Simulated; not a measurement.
# CuAu: symmetry broken, then relaxed and further scans

Aim: for CuAu, relax the cell, break the symmetry and see whether a relaxation comes back and disturb the structure and relax it again.

Computed with an electronic-structure code (DFT PBE, scalar-relativistic, plane waves, PAW, unless a step's input says otherwise).

1 further run of the same task is left out (it didn't finish).

**1. Starting point**

Symmetry: R-3m, No. 166, trigonal system. Conventional cell: a = 2.886 Å, b = 2.886 Å, c = 12.769 Å, α = 90.00°, β = 90.00°, γ = 120.00°. Cu (site symmetry -3m) has 6 Au at 2.70 Å and 6 Cu at 2.89 Å as nearest neighbours. Au (site symmetry -3m) is surrounded by 6 Cu at 2.70 Å and 6 Au at 2.89 Å.

Structure file:

```cif
data_structure
_symmetry_space_group_name_H-M 'P 1'
_symmetry_Int_Tables_number 1
_cell_length_a 4.5707
_cell_length_b 4.5707
_cell_length_c 4.5707
_cell_angle_alpha 36.808
_cell_angle_beta 36.808
_cell_angle_gamma 36.808
_cell_volume 30.70
loop_
_atom_site_label
_atom_site_type_symbol
_atom_site_fract_x
_atom_site_fract_y
_atom_site_fract_z
_atom_site_occupancy
Cu1 Cu 0.50000 0.50000 0.50000 1
Au1 Au 0.00000 0.00000 0.00000 1
```

Source of the structure: the Materials Project (structure only).

**2. Probe: one point at the start**

Input file input.yaml:

```yaml
crystal:
  lattice:
    - [1.4430568479, 0.8331492596, 4.2561707609]
    - [-1.4430568479, 0.8331492596, 4.2561707609]
    - [0.0, -1.6662985192, 4.2561707609]
  atoms:
    - { symbol: Cu, position: [0.5, 0.5, 0.5] }
    - { symbol: Au, position: [0.0, 0.0, 0.0] }
basis:
  ecutwfc: 420
kpoints:
  mp_grid: { grid: [6, 6, 6] }
hamiltonian:
  xc: pbe
scf:
  occupations: { method: gaussian, width: 0.1 }
output:
  forces: true
  stress: true
  eigenvalues: true
```

Launch:

```
$ dft run input.yaml --threads 1 --pin off --max-ram 2560MiB --backend cpu --events-out ev --progress --plain --runs-dir out
```

Standard output (excerpt; [...] marks lines left out):

```text
[...]
SCF converged after 7 iterations
Free energy (F): -19774.420131 eV
[...]
E sigma→0 (E₀):  -19774.416911 eV
Entropy (-TS):   -0.006441 eV (-3.220 meV/atom)
Fermi energy:    17.693140 eV
[...]
--- Forces (eV/Å), atoms counted from 1 ---
  atom   1  Cu     0.00000000     0.00000000     0.00000000
  atom   2  Au    -0.00000000     0.00000000     0.00000000
[...]
--- Stress (GPa, compression-positive) ---
        0.864933      -0.000000       0.000000
       -0.000000       0.864933      -0.000000
        0.000000      -0.000000      -1.674276
  P = ⅓ Tr σ = 0.0185 GPa (0.185 kbar)
--- Band table (eV; the first three rows and the last of 32) ---
  k-point 0: bands = ["-94.5259", "-87.9140", "-51.9425", "-51.8851", "-51.8851", "-39.3979", "-39.2534", "-39.2534", "8.3317", "11.3548", "13.0417", "13.0417", "14.0132", "14.0132", "15.0238", "15.5567", "15.5567", "16.1798", "16.1798", "17.6671", "22.3418", "32.2812", "33.6710"]
[...]
```

Run time: 1.2 s. Hardware: 1 thread of Arm Neoverse V2, shared host; peak memory 0.29 GiB.

Read-out: pressure 0.0 GPa, largest force 0.00 eV/Å, gap on this mesh none (metal). By this gap the next run takes a mesh of 18×18×18.

**3. The relaxation**

input.yaml, as its differences from that of step 2:

```diff
@@ -11,3 +11,3 @@
 kpoints:
-  mp_grid: { grid: [6, 6, 6] }
+  mp_grid: { grid: [18, 18, 18] }
 hamiltonian:
@@ -20 +20,10 @@
   eigenvalues: true
+  write_density: true
+  write_potential: true
+  elf: true
+  volumetric_format: npy
+relax:
+  adjacent_minimum: "off"
+  f_tol: 0.005
+  max_steps: 80
+  cell: { stress_tol: 0.05 }
```

Launch:

```
$ dft run input.yaml --threads 1 --pin off --max-ram 2560MiB --backend cpu --events-out ev --progress --plain --runs-dir out
```

Standard output:

```text
Warning: RAYON_NUM_THREADS=1 ignored (pool sized by the plan → 1); use --threads N
basis.fft_grid_basis auto: the FFT boxes are laid along the combinations [[1, -1, 0], [0, 1, 0], [0, -1, 1]] of the cell's own vectors, 2.886, 4.571 and 2.886 Å long. The dense box has 20×32×20 points. Along the cell's own vectors, as sized, it would have 32×32×32, 2.56 times as many. Of the 12 symmetry operations that the crystal satisfies within crystal.symmetry.tolerance (time reversal apart; of a slab, those that keep its plane) the dense box along the cell's own vectors carries 12, and the one as laid loses 8 of those. basis.fft_grid_basis: typed keeps the cell's own vectors: state it where this run's energies or levels are differenced outside the engine with another run's, or held beside a run that keeps those vectors. Those combinations have planes normal to reciprocal vector 3, as the cell's own vectors have. Each planar average written beside output.write_density, output.write_potential has a row for each plane of the box: 20. The volumetric files lie along those combinations, not along the cell's own vectors: a cube or XSF file states them, and fields.json those of NumPy files.
Engine: dft, aarch64-unknown-linux-gnu
Pseudopotentials: kind: paw
Pseudopotential: Cu, paw, valence charge 19, recommended cutoff 420 eV (normal), Cu.paw
Pseudopotential: Au, paw, valence charge 19, recommended cutoff 420 eV (normal), Au.paw
Functional definition: PBE
  parameter kappa = 0.804
  parameter beta = 0.06672455060314922
  exchange = pbe_x(kappa = kappa, mu = beta*pi^2/3)
  correlation = pbe_c(beta = beta)
Crystal: 2 atoms, lattice volume = 30.703 Å³
Basis set: ecut = 420 eV, 585 PW (Γ), FFT grids on a1−a2, a2, −a2+a3, exchange–correlation on 40×64×40 points (8 copies of the dense FFT grid, shifted against one another)
Bands: 23, of which v1, the nominal top of the filled ones, is band 19 counted from 1 (18 counted from 0)
Symmetry: 12 space group operations
Space group: R-3m (ITA 166), of the structure as read, at distance tolerance 3.1e-5 Å
k-points: 580 of 5832
Non-local potential: Cu, projectors of the file, l = 0: 3, l = 1: 2, l = 2: 3, l = 3: 1
Non-local potential: Au, projectors of the file, l = 0: 3, l = 1: 2, l = 2: 2, l = 3: 1
PAW form: soft (Blöchl's): semilocal exchange-correlation on the pseudo side does not see the compensation charge
PAW one-centre angular grid: Cu, 590 points (default); XC on 64 Gauss nodes
PAW one-centre angular grid: Au, 590 points (default); XC on 64 Gauss nodes
Initial density: superposition of atomic densities (neutral atoms: chi_scale 0, normalization atom), corrected by the library's trained network
Initial wavefunctions: pseudopotential atomic-orbital guess
Functional: x = pbe(κ = 0.804, μ = 0.2195149727645171), c = pbe(β = 0.06672455060314922)
SCF iter   1: F=—  HF=-19774.468824 eV  |F-HF|=—  |Δ(HF+E_count)|=         —  Δρ=3.87e-3  dr2=4.30e-3  ethr=1.77e-3  ⟨swp⟩=5.1  Hψ=50234  notcnv=0
preconditioner: auto → Kerker (q_TF=auto, 2.827 Å⁻¹)  [metal: Δε(μ)=0.009 eV  Ē_g=10.325 eV  σ=0.100 eV  W_gap=0.05  n_scr=14 (ndim 8)  ℏωp=31.4 eV  f_vac=0.000  D(μ)=0.64/eV (n_scr^D=2)]
SCF iter   2: F=—  HF=-19774.468954 eV  |F-HF|=—  |Δ(HF+E_count)|=   1.30e-4  Δρ=1.27e-3  dr2=7.07e-4  ethr=1.13e-5  ⟨swp⟩=2.2  Hψ=25213  notcnv=0  defer=1
SCF iter   3: F=—  HF=-19774.468914 eV  |F-HF|=—  |Δ(HF+E_count)|=   3.99e-5  Δρ=7.15e-4  dr2=2.39e-4  ethr=1.86e-6  ⟨swp⟩=1.5  Hψ=16417  notcnv=0  defer=1
SCF iter   4: F=—  HF=-19774.468892 eV  |F-HF|=—  |Δ(HF+E_count)|=   2.21e-5  Δρ=1.89e-4  dr2=1.71e-5  ethr=6.29e-7  ⟨swp⟩=1.3  Hψ=13446  notcnv=0  defer=1
SCF iter   5: F=—  HF=-19774.468892 eV  |F-HF|=—  |Δ(HF+E_count)|=   1.03e-7  Δρ=4.97e-5  dr2=1.97e-6  ethr=4.49e-8  ⟨swp⟩=2.0  Hψ=17286  notcnv=0  defer=1
SCF iter   6: F=—  HF=-19774.468892 eV  |F-HF|=—  |Δ(HF+E_count)|=   4.94e-7  Δρ=1.79e-5  dr2=2.49e-7  ethr=5.18e-9  ⟨swp⟩=2.0  Hψ=17006  notcnv=0  defer=1
SCF iter   7: F=-19774.468892 eV  HF=-19774.468892 eV  |F-HF|=9.59e-9  |Δ(HF+E_count)|=   3.86e-8  Δρ=7.10e-6  dr2=1.75e-8  ethr=2.63e-10  ⟨swp⟩=7.8  Hψ=80313  notcnv=0
SCF 1 converged in 7 iterations: F = -19774.468892 eV  dr2 = 1.75e-8
relax step   1: F+E_penalty+E_count = -19774.46889195 eV  Δ(F+E_penalty+E_count) = +0.000e0 eV  max|allowed force component| = 3.366e-29 eV/Å  Δτ_max = 0.0000 Å  P = -0.313 GPa  Ω = 30.703 Å³  (7 SCF iters, dr2 threshold 1.00e-7 eV, accepted)
Crystal: 2 atoms, lattice volume = 30.511 Å³
Initial density: handed on by an earlier stage of this run
Initial wavefunctions: those handed on with the density
iter 1 solved again at ethr=2.03e-6 eV; its pass at ethr=3.10e-3 eV (dr2=7.70e-4 eV) is discarded
SCF iter   1: F=—  HF=-19774.470649 eV  |F-HF|=—  |Δ(HF+E_count)|=         —  Δρ=1.08e-3  dr2=6.77e-4  ethr=2.03e-6  ⟨swp⟩=1.7  Hψ=67730  notcnv=0
preconditioner: auto → Kerker (q_TF=auto, 2.830 Å⁻¹)  [metal: Δε(μ)=0.003 eV  Ē_g=10.386 eV  σ=0.100 eV  W_gap=0.02  n_scr=14 (ndim 8)  ℏωp=31.5 eV  f_vac=0.000  D(μ)=0.65/eV (n_scr^D=2)]
SCF iter   2: F=—  HF=-19774.470554 eV  |F-HF|=—  |Δ(HF+E_count)|=   9.45e-5  Δρ=6.59e-4  dr2=3.12e-4  ethr=1.78e-6  ⟨swp⟩=1.0  Hψ=13340  notcnv=0
SCF iter   3: F=—  HF=-19774.470474 eV  |F-HF|=—  |Δ(HF+E_count)|=   7.98e-5  Δρ=1.80e-4  dr2=2.01e-5  ethr=8.21e-7  ⟨swp⟩=1.5  Hψ=14316  notcnv=0
SCF iter   4: F=—  HF=-19774.470469 eV  |F-HF|=—  |Δ(HF+E_count)|=   5.64e-6  Δρ=1.74e-4  dr2=9.13e-6  ethr=5.30e-8  ⟨swp⟩=2.2  Hψ=20544  notcnv=0
SCF iter   5: F=—  HF=-19774.470467 eV  |F-HF|=—  |Δ(HF+E_count)|=   2.10e-6  Δρ=4.34e-5  dr2=4.48e-7  ethr=2.40e-8  ⟨swp⟩=2.0  Hψ=16503  notcnv=0
SCF iter   6: F=-19774.470467 eV  HF=-19774.470467 eV  |F-HF|=4.06e-9  |Δ(HF+E_count)|=   3.15e-8  Δρ=9.68e-6  dr2=1.75e-8  ethr=5.26e-10  ⟨swp⟩=8.0  Hψ=86216  notcnv=0
SCF 2 converged in 6 iterations: F = -19774.470467 eV  dr2 = 1.75e-8
relax step   2: F+E_penalty+E_count = -19774.47046664 eV  Δ(F+E_penalty+E_count) = -1.575e-3 eV  max|allowed force component| = 6.732e-29 eV/Å  Δτ_max = 0.0000 Å  P = +0.482 GPa  Ω = 30.511 Å³  energy of the carried Pulay correction = +8.711e-5 eV  (6 SCF iters, dr2 threshold 2.00e-7 eV, accepted)
Crystal: 2 atoms, lattice volume = 30.793 Å³
Basis set: ecut = 420 eV, 591 PW (Γ), FFT grids on a1−a2, a2, −a2+a3, exchange–correlation on 40×64×40 points (8 copies of the dense FFT grid, shifted against one another)
iter 1 solved again at ethr=2.22e-6 eV; its pass at ethr=3.10e-3 eV (dr2=8.43e-4 eV) is discarded
SCF iter   1: F=—  HF=-19774.470184 eV  |F-HF|=—  |Δ(HF+E_count)|=         —  Δρ=1.58e-3  dr2=8.36e-4  ethr=2.22e-6  ⟨swp⟩=2.3  Hψ=75197  notcnv=0
preconditioner: auto → Kerker (q_TF=auto, 2.826 Å⁻¹)  [metal: Δε(μ)=0.003 eV  Ē_g=10.330 eV  σ=0.100 eV  W_gap=0.02  n_scr=14 (ndim 8)  ℏωp=31.4 eV  f_vac=0.000  D(μ)=0.65/eV (n_scr^D=2)]
SCF iter   2: F=—  HF=-19774.470034 eV  |F-HF|=—  |Δ(HF+E_count)|=   1.50e-4  Δρ=8.43e-4  dr2=2.82e-4  ethr=2.20e-6  ⟨swp⟩=1.0  Hψ=13340  notcnv=0
SCF iter   3: F=—  HF=-19774.469967 eV  |F-HF|=—  |Δ(HF+E_count)|=   6.77e-5  Δρ=3.34e-4  dr2=2.60e-5  ethr=7.43e-7  ⟨swp⟩=2.4  Hψ=19376  notcnv=0
SCF iter   4: F=—  HF=-19774.469955 eV  |F-HF|=—  |Δ(HF+E_count)|=   1.16e-5  Δρ=1.36e-4  dr2=9.00e-6  ethr=6.84e-8  ⟨swp⟩=2.1  Hψ=22111  notcnv=0
SCF iter   5: F=—  HF=-19774.469954 eV  |F-HF|=—  |Δ(HF+E_count)|=   1.43e-6  Δρ=4.87e-5  dr2=1.37e-6  ethr=2.37e-8  ⟨swp⟩=1.0  Hψ=13366  notcnv=0
SCF iter   6: F=-19774.469953 eV  HF=-19774.469953 eV  |F-HF|=6.06e-8  |Δ(HF+E_count)|=   2.60e-7  Δρ=1.00e-5  dr2=6.94e-8  ethr=5.26e-10  ⟨swp⟩=6.1  Hψ=86458  notcnv=0
SCF 3 converged in 6 iterations: F = -19774.469953 eV  dr2 = 6.94e-8
relax step   3: F+E_penalty+E_count = -19774.46995324 eV  Δ(F+E_penalty+E_count) = +5.134e-4 eV  max|allowed force component| = 3.366e-29 eV/Å  Δτ_max = 0.0000 Å  P = -0.806 GPa  Ω = 30.793 Å³  energy of the carried Pulay correction = -6.765e-5 eV  (6 SCF iters, dr2 threshold 2.00e-7 eV, rejected (line search))
Crystal: 2 atoms, lattice volume = 30.615 Å³
iter 1 solved again at ethr=9.89e-7 eV; its pass at ethr=3.10e-3 eV (dr2=3.76e-4 eV) is discarded
SCF iter   1: F=—  HF=-19774.470965 eV  |F-HF|=—  |Δ(HF+E_count)|=         —  Δρ=9.30e-4  dr2=3.25e-4  ethr=9.89e-7  ⟨swp⟩=2.0  Hψ=70865  notcnv=0
preconditioner: auto → Kerker (q_TF=auto, 2.828 Å⁻¹)  [metal: Δε(μ)=0.006 eV  Ē_g=10.360 eV  σ=0.100 eV  W_gap=0.03  n_scr=14 (ndim 8)  ℏωp=31.5 eV  f_vac=0.000  D(μ)=0.67/eV (n_scr^D=2)]
SCF iter   2: F=—  HF=-19774.470908 eV  |F-HF|=—  |Δ(HF+E_count)|=   5.76e-5  Δρ=5.01e-4  dr2=1.16e-4  ethr=8.56e-7  ⟨swp⟩=1.0  Hψ=13340  notcnv=0
SCF iter   3: F=—  HF=-19774.470880 eV  |F-HF|=—  |Δ(HF+E_count)|=   2.76e-5  Δρ=1.94e-4  dr2=9.41e-6  ethr=3.06e-7  ⟨swp⟩=2.3  Hψ=18348  notcnv=0
SCF iter   4: F=—  HF=-19774.470877 eV  |F-HF|=—  |Δ(HF+E_count)|=   2.75e-6  Δρ=9.17e-5  dr2=3.92e-6  ethr=2.48e-8  ⟨swp⟩=2.1  Hψ=22175  notcnv=0
SCF iter   5: F=—  HF=-19774.470876 eV  |F-HF|=—  |Δ(HF+E_count)|=   1.37e-6  Δρ=2.85e-5  dr2=5.63e-7  ethr=1.03e-8  ⟨swp⟩=1.0  Hψ=13361  notcnv=0
SCF iter   6: F=—  HF=-19774.470876 eV  |F-HF|=—  |Δ(HF+E_count)|=   1.11e-7  Δρ=6.26e-6  dr2=2.38e-8  ethr=1.48e-9  ⟨swp⟩=2.1  Hψ=17386  notcnv=0
SCF iter   7: F=—  HF=-19774.470876 eV  |F-HF|=—  |Δ(HF+E_count)|=   6.83e-9  Δρ=1.67e-6  dr2=1.02e-9  ethr=6.27e-11  ⟨swp⟩=2.2  Hψ=19427  notcnv=0
SCF iter   8: F=—  HF=-19774.470876 eV  |F-HF|=—  |Δ(HF+E_count)|=  1.71e-10  Δρ=6.93e-7  dr2=1.68e-10  ethr=2.70e-12  ⟨swp⟩=2.1  Hψ=21726  notcnv=0
SCF iter   9: F=-19774.470876 eV  HF=-19774.470876 eV  |F-HF|=0.00e0  |Δ(HF+E_count)|=  4.73e-11  Δρ=1.88e-7  dr2=1.11e-11  ethr=1.00e-12  ⟨swp⟩=4.1  Hψ=65194  notcnv=0
SCF 4 converged in 9 iterations: F = -19774.470876 eV  dr2 = 1.11e-11
relax step   4: F+E_penalty+E_count = -19774.47087582 eV  Δ(F+E_penalty+E_count) = -4.092e-4 eV  max|allowed force component| = 5.049e-29 eV/Å  Δτ_max = 0.0000 Å  P = -0.011 GPa  Ω = 30.615 Å³  energy of the carried Pulay correction = +2.840e-5 eV  (9 SCF iters, accepted)
Initial wavefunctions: pseudopotential atomic-orbital guess (no wavefunctions were taken with the density)
iter 1 solved again at ethr=5.64e-9 eV; its pass at ethr=3.10e-3 eV (dr2=2.14e-6 eV) is discarded
SCF iter   1: F=—  HF=-19774.470781 eV  |F-HF|=—  |Δ(HF+E_count)|=         —  Δρ=2.28e-4  dr2=3.65e-7  ethr=5.64e-9  ⟨swp⟩=3.2  Hψ=88803  notcnv=0
preconditioner: auto → Kerker (q_TF=auto, 2.828 Å⁻¹)  [metal: Δε(μ)=0.006 eV  Ē_g=10.368 eV  σ=0.100 eV  W_gap=0.03  n_scr=14 (ndim 8)  ℏωp=31.5 eV  f_vac=0.000  D(μ)=0.66/eV (n_scr^D=2)]
SCF iter   2: F=—  HF=-19774.470823 eV  |F-HF|=—  |Δ(HF+E_count)|=   4.15e-5  Δρ=1.16e-4  dr2=9.78e-8  ethr=9.61e-10  ⟨swp⟩=1.0  Hψ=13340  notcnv=0
SCF iter   3: F=—  HF=-19774.470837 eV  |F-HF|=—  |Δ(HF+E_count)|=   1.38e-5  Δρ=4.80e-6  dr2=3.12e-9  ethr=2.57e-10  ⟨swp⟩=1.0  Hψ=13346  notcnv=0
SCF iter   4: F=—  HF=-19774.470837 eV  |F-HF|=—  |Δ(HF+E_count)|=   1.83e-9  Δρ=6.41e-7  dr2=3.87e-11  ethr=8.20e-12  ⟨swp⟩=2.3  Hψ=19996  notcnv=0
iter 5 did not close the SCF: its close was put off for the readings that it lacked (scf_convergence_deferred on its scf_iter line)
SCF iter   5: F=-19774.470837 eV  HF=-19774.470837 eV  |F-HF|=0.00e0  |Δ(HF+E_count)|=  9.46e-11  Δρ=2.72e-7  dr2=1.04e-11  ethr=1.00e-12  ⟨swp⟩=1.0  Hψ=13378  notcnv=0
SCF iter   6: F=-19774.470837 eV  HF=-19774.470837 eV  |F-HF|=1.46e-11  |Δ(HF+E_count)|=  7.28e-12  Δρ=1.12e-7  dr2=2.86e-12  ethr=1.00e-12  ⟨swp⟩=3.9  Hψ=55600  notcnv=0
SCF 5 converged in 6 iterations: F = -19774.470837 eV  dr2 = 2.86e-12
relax step   5: F+E_penalty+E_count = -19774.47083681 eV  Δ(F+E_penalty+E_count) = +3.900e-5 eV  max|allowed force component| = 3.366e-29 eV/Å  Δτ_max = 0.0000 Å  P = -0.011 GPa  Ω = 30.615 Å³  stress off target by 3.19e-2 GPa  SCF on the basis re-selected at this cell (its energy is not comparable with the rows above)  (6 SCF iters)
basis re-selected at this cell: Δ(F+E_penalty+E_count) = +3.900e-5 eV, ΔP = -0.000 GPa vs the last step (what re-selecting the basis moved, of the pressure what is left beyond the Pulay correction that the steps carried, after the strain that the cell walked since its last selection, with what the two solves' SCF thresholds leave and, on support functions, any second-order correction that the steps lacked; it is no measure of the basis error at this ecutwfc). This SCF's stress stands 3.19e-2 GPa from its target on what of the cell is left free (relax.cell.stress_tol is 5.00e-2 GPa) and its largest allowed force component is 3.37e-29 eV/Å (relax.f_tol is 5.00e-3 eV/Å): within both
SCF converged after 6 iterations
Free energy (F): -19774.470837 eV
Harris-Foulkes:  -19774.470837 eV  (|F-HF|=1.46e-11)
Internal energy: -19774.467518 eV  (E = F + TS)
E sigma→0 (E₀):  -19774.469177 eV
Entropy (-TS):   -0.003319 eV (-1.659 meV/atom)
Fermi energy:    17.806014 eV
--- Per-component energies (eV) ---
  E_band       = -597.243010
  E_kinetic    = 903.617803
  E_local      = -6070.614537  (includes V_loc(G=0)·N_el)
  E_nonlocal   = 468.640976
  E_hartree    = 2656.205718
  E_xc         = -316.643066
  E_vxc        = -389.571978  (∫ρ·V_xc dr)
  E_paw        = -11373.972737  (= ΣΔE_a)
  E_vpaw       = -821.728285  (= ΣTr[D̂ρ^β])
  E_aug_tail   = 0.001724  (compensation charges beyond the density's cutoff)
  E_ewald      = -6041.703400
  E_smearing   = -0.003319  (= −TS)
  E_closure    = 0.000000  (closes the sum)
  Σ components = -19774.470837   (vs F -19774.470837, Δ=0.00e0)
--- Forces (eV/Å), atoms counted from 1 ---
  atom   1  Cu     0.00000000     0.00000000     0.00000000
  atom   2  Au    -0.00000000     0.00000000    -0.00000000
  max |Σ_I F_I| component: 6.73e-29 eV/Å
--- Stress (GPa, compression-positive) ---
       -0.000791       0.000000       0.000000
        0.000000      -0.000791      -0.000000
        0.000000      -0.000000      -0.031851
  P = ⅓ Tr σ = -0.0111 GPa (-0.111 kbar)
--- Band table (eV; the first three rows and the last of 580) ---
  k-point 0: bands = ["-94.3864", "-87.8824", "-51.7836", "-51.7571", "-51.7571", "-39.3467", "-39.2229", "-39.2229", "8.3598", "11.3535", "13.0798", "13.0798", "14.1542", "14.1542", "15.0853", "15.6510", "15.6510", "16.2672", "16.2672", "17.5604", "22.1512", "32.4631", "34.0759"]
  k-point 1: bands = ["-94.3864", "-87.8822", "-51.7836", "-51.7577", "-51.7573", "-39.3461", "-39.2285", "-39.2243", "8.4573", "11.4109", "13.0398", "13.1411", "14.0703", "14.1561", "15.0995", "15.6319", "15.6627", "16.0314", "16.2514", "17.9225", "22.1922", "32.4894", "33.4218"]
  k-point 2: bands = ["-94.3863", "-87.8814", "-51.7834", "-51.7594", "-51.7577", "-39.3442", "-39.2444", "-39.2284", "8.7442", "11.5745", "12.9348", "13.3202", "13.8322", "14.1617", "15.1355", "15.5674", "15.6902", "15.6975", "16.2061", "18.6308", "22.3366", "31.4764", "33.0163"]
  k-point 579: bands = ["-94.3865", "-87.8824", "-51.7834", "-51.7571", "-51.7571", "-39.3478", "-39.2230", "-39.2230", "9.5558", "11.6434", "13.0926", "13.2039", "13.2039", "14.6732", "14.6732", "15.0913", "15.3442", "15.3442", "15.7415", "15.7415", "29.7640", "31.8564", "32.9164"]
--- Relaxed structure (4 steps of the walk, 3 accepted, 1 SCFs on fresh bases) ---
  F+E_penalty+E_count = -19774.47083681 eV   max|allowed force component| = 3.366e-29 eV/Å   (the final SCF, on the basis selected at the relaxed cell)
  cell:  # Å, volume = 30.6148 Å³
    - [1.4327182245396703, 0.8271802526108617, 4.305458255019954]
    - [-1.4327182245396703, 0.8271802526108617, 4.305458255019954]
    - [-1.3208437122187845e-33, -1.6543605052217227, 4.305458255019954]
  atoms:
    - { symbol: Cu, position: [0.5, 0.5, 0.5000000000000001] }
    - { symbol: Au, position: [6.468803378811487e-35, -2.337417674582138e-35, -5.639728964388694e-35] }
```

Wall time 1.7 min (1 thread of Arm Neoverse V2, shared host); peak memory 0.62 GiB.

The steps of the relaxation:

| step | E - E(step 1) (eV/cell) | largest force component (eV/Å) | pressure (GPa) | volume (Å³) |
| --- | --- | --- | --- | --- |
| 1 | 0.0000 | 0.0000 | -0.31 | 30.70 |
| 2 | -0.0016 | 0.0000 | 0.48 | 30.51 |
| 3 | -0.0011 | 0.0000 | -0.81 | 30.79 |
| 4 | -0.0020 | 0.0000 | -0.01 | 30.61 |
| 5 | -0.0019 | 0.0000 | -0.01 | 30.61 |

Step 1 is the start. Step 5 repeats the geometry before it on a plane-wave basis chosen anew for that cell, so its energy need not be comparable with the rows above. Step 3 was tried and not accepted.

Lengths and angles in the start's conventional setting:

|  | before | after | change |
| --- | --- | --- | --- |
| a (Å) | 2.886 | 2.865 | -0.7 % |
| b (Å) | 2.886 | 2.865 | -0.7 % |
| c (Å) | 12.769 | 12.916 | +1.2 % |
| volume (Å³/atom) | 15.35 | 15.31 | -0.3 % |
| shortest distance (Å) | 2.703 | 2.715 | +0.4 % |
| space group (0.01 Å) | R-3m | R-3m | same |

The run keeps the 12 symmetry operations of the start, so it could not have lowered the symmetry.

The maps below are laid out on this run's own conventional cell (a, b, c = 2.865, 2.865, 12.916 Å).

Density in a lattice plane of the grid's cell (edges 2.87 and 12.92 Å, at 0.000 of the third edge), which holds Cu and Au.

Ten even steps from '0' (0.11 e/Å³) to '9' (64.19 e/Å³):
```
000000
000000
000000
000000
000000
000000
000000
000000
000000
910001
000000
000000
000000
000000
000000
000000
000000
000000
000000
210001
```
Columns run along the first of these edges and rows up along the second, over one cell in 6 and 20 even steps from the bottom left corner. Atoms in the plane (fractional): Cu at (0.00, 0.50), Au at (0.00, 0.00).

ELF in the same plane.

Ten even steps from '0' (0.15) to '9' (0.91):
```
441014
110001
100000
000000
001110
002220
012321
001110
100000
930003
100000
001110
012321
002220
001110
000000
100000
110001
441014
852025
```
Columns run along the first of these edges and rows up along the second, over one cell in 6 and 20 even steps from the bottom left corner. Atoms in the plane (fractional): Cu at (0.00, 0.50), Au at (0.00, 0.00).

Both are smooth fields of the valence electrons: close to the nuclei they are not physical.

(Continued in part 2 of 2.)
